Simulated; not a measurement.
**La in [Xe] 5d1 6s2: an all-electron calculation**

Wanted: eigenvalues, radial structure and energy terms of neutral lanthanum.

The numbers are computed with a radial shooting solver on a logarithmic mesh, Libxc functionals (scalar-relativistic Kohn-Sham, exchange-only B88, spin-polarised, spherical densities, finite nucleus; open shells are filled with parallel spins first), except any that are marked as measured or tabulated.

**Experimental background.**

NIST reports: ionisation energy of La 5.5769 ± 0.0006 eV.

The runs below are set against these values where they give the same quantity.

## Step 1: The atom as given

```
element            : lanthanum (Z = 57)
charge             : 0
electrons          : 57
configuration      : [Xe] 5d1 6s2
nuclear rms radius : 4.855 fm
```

Outer shells as boxes (Hund's rule):

La
```
[Xe] core
5d [↑ ][  ][  ][  ][  ]
6s [↑↓]
```

In the logs a row gives level, spin channel, occupation and eigenvalue; Etot, Ekin, Encl (electron-nucleus), Eh (Hartree) and Exc are energies, all in hartree; err is the last residual, it the number of iterations.

## Step 2: Self-consistent calculation

The run's settings:

```text
Z 57
configuration [Xe] 5d1 6s2
relativity scalar-relativistic
functional b88,
spin polarised
nucleus finite rms 4.855 fm
c 137.035999084
```

Run with:

```
$ python run_ks.py task.json out
```

All runs below come from this command, one after another.

What it wrote:

```text
1s      1   1.0000       -1424.12866334
2s      1   1.0000        -226.67782616
2p      1   3.0000        -203.18339230
3s      1   1.0000         -48.44049050
3p      1   3.0000         -40.93760460
3d      1   5.0000         -30.14998141
4s      1   1.0000          -9.74426298
4p      1   3.0000          -7.30426360
4d      1   5.0000          -3.77371535
5s      1   1.0000          -1.40020709
5p      1   3.0000          -0.79594128
5d      1   1.0000          -0.09627919
6s      1   1.0000          -0.12092544
1s      2   1.0000       -1424.12875845
2s      2   1.0000        -226.67689090
2p      2   3.0000        -203.18270973
3s      2   1.0000         -48.44006585
3p      2   3.0000         -40.93713245
3d      2   5.0000         -30.14923195
4s      2   1.0000          -9.74278357
4p      2   3.0000          -7.30291777
4d      2   5.0000          -3.77231010
5s      2   1.0000          -1.38795600
5p      2   3.0000          -0.77847011
5d      2   0.0000          -0.07238209
6s      2   1.0000          -0.10379995
Etot -8490.758163455908
Ekin 8983.425875613297
Encl -20551.83794156544
Eh 3278.546770218625
Exc -200.8928677223879
err 1.2397809302972451e-09
it 18
```

Residual by iteration: 3.4e+00, 2.0e+00, 4.7e-01, 1.4e-02, 4.1e-03, 7.0e-04, 4.0e-04, 1.3e-04, 7.3e-05, 1.5e-05, 4.2e-06, 4.0e-07, 1.8e-07, 2.8e-08, 4.3e-08, 2.0e-08, 1.2e-09, 1.2e-09.

## Step 3: Orbitals and density

From the orbitals of this run (lengths in bohr):

```csv
level,occupation,energy (eV),<r>,outermost maximum (interpolated),90 % within,nodes
1s down,1,-38753,0.02507,0.0161,0.0452,0
1s up,1,-38753,0.02507,0.0161,0.0452,0
2s up,1,-6168.2,0.1074,0.0909,0.166,1
2s down,1,-6168.2,0.1074,0.0909,0.166,1
2p up,3,-5528.9,0.09424,0.0731,0.153,0
2p down,3,-5528.9,0.09424,0.0731,0.153,0
3s up,1,-1318.1,0.2852,0.260,0.419,2
3s down,1,-1318.1,0.2852,0.260,0.419,2
3p up,3,-1114.0,0.2832,0.255,0.424,1
3p down,3,-1114.0,0.2832,0.255,0.424,1
3d up,5,-820.42,0.2600,0.210,0.407,0
3d down,5,-820.40,0.2600,0.210,0.407,0
4s up,1,-265.15,0.6543,0.608,0.940,3
4s down,1,-265.11,0.6543,0.608,0.940,3
4p up,3,-198.76,0.6932,0.635,1.01,2
4p down,3,-198.72,0.6933,0.635,1.01,2
4d up,5,-102.69,0.7680,0.672,1.15,1
4d down,5,-102.65,0.7679,0.672,1.15,1
5s up,1,-38.102,1.561,1.41,2.24,4
5s down,1,-37.768,1.554,1.41,2.23,4
5p up,3,-21.659,1.814,1.59,2.65,3
5p down,3,-21.183,1.803,1.58,2.63,3
6s up,1,-3.291,4.433,3.79,6.53,5
6s down,1,-2.825,4.640,3.90,6.90,5
5d up,1,-2.620,3.041,2.25,4.86,2
5d down,0,-1.970,3.152,2.23,5.14,2
```

The radial density on a logarithmic grid:

```csv
r (bohr),4πr²ρ (e/bohr)
0.00103,2.713
0.00163,5.886
0.00262,12.41
0.00417,24.16
0.00663,42.43
0.0105,63.39
0.0168,74.77
0.0267,68.57
0.0424,69.88
0.0675,95.31
0.107,84.07
0.171,75.64
0.274,72.06
0.435,29.60
0.692,32.37
1.10,11.17
1.75,6.274
2.78,1.729
4.43,0.6672
7.04,0.1346
```

Electron localisation function: r (bohr), ELF and a bar.

```
 0.000883  1.00 ##############################
  0.00140  1.00 ##############################
  0.00223  1.00 ##############################
  0.00355  1.00 ##############################
  0.00565  1.00 ##############################
  0.00898  0.99 ##############################
   0.0144  0.96 #############################
   0.0229  0.71 #####################
   0.0364  0.32 ##########
   0.0579  0.62 ##################
   0.0922  0.69 #####################
    0.147  0.33 ##########
    0.233  0.74 ######################
    0.371  0.29 #########
    0.590  0.71 #####################
    0.938  0.44 #############
     1.50  0.60 ##################
     2.39  0.43 #############
     3.80  0.31 #########
     6.05  0.78 #######################
     9.62  0.33 ##########
```

Radial Coulomb (F) and exchange (G) integrals, eV:

```csv
integral,shells,value
F0,"5d, 5d",8.169
F2,"5d, 5d",4.090
F4,"5d, 5d",2.650
F0,"5d, 6s",6.338
G2,"5d, 6s",2.023
F0,"5d, 5p",9.895
F2,"5d, 5p",4.446
G1,"5d, 5p",4.975
G3,"5d, 5p",3.050
F0,"5d, 5s",10.220
```

X-ray form factor f at sin θ/λ (1/Å): 0.05: 55.38, 0.15: 48.52, 0.25: 42.09, 0.4: 34.41, 0.6: 27.22, 1: 18.55, 1.5: 13.45.

## Step 4: Results

```
                        quantity                     value
                    total energy        -8490.7582 hartree
exchange-correlation share of it                    2.37 %
                            −T/E                    1.0580
          highest occupied level          5d up, -2.620 eV
    most extended occupied level  6s down, <r> = 4.64 bohr
 radius at density 0.001 e/bohr³                 5.50 bohr
    maxima of the radial density                         4
         ionisation energy, NIST           5.577 (exp.) eV
```

**Reading.** 6 principal shells are occupied and 4 maxima appear in the radial density; where shells overlap, one shows as a shoulder or not at all. Relativity lifts −T/E to 1.058. Minus the highest eigenvalue, 2.620 eV, is 47 % of the tabulated ionisation energy (5.577 eV); the potential of a semilocal functional falls off too fast, so its top eigenvalue is too shallow. Open shells are spherical and high-spin; term and fine-structure splittings are not resolved. Spin-orbit splitting is averaged out at the scalar-relativistic level.

Cost: the run behind this needed 0.36 s of wall time on one thread (processor not recorded).
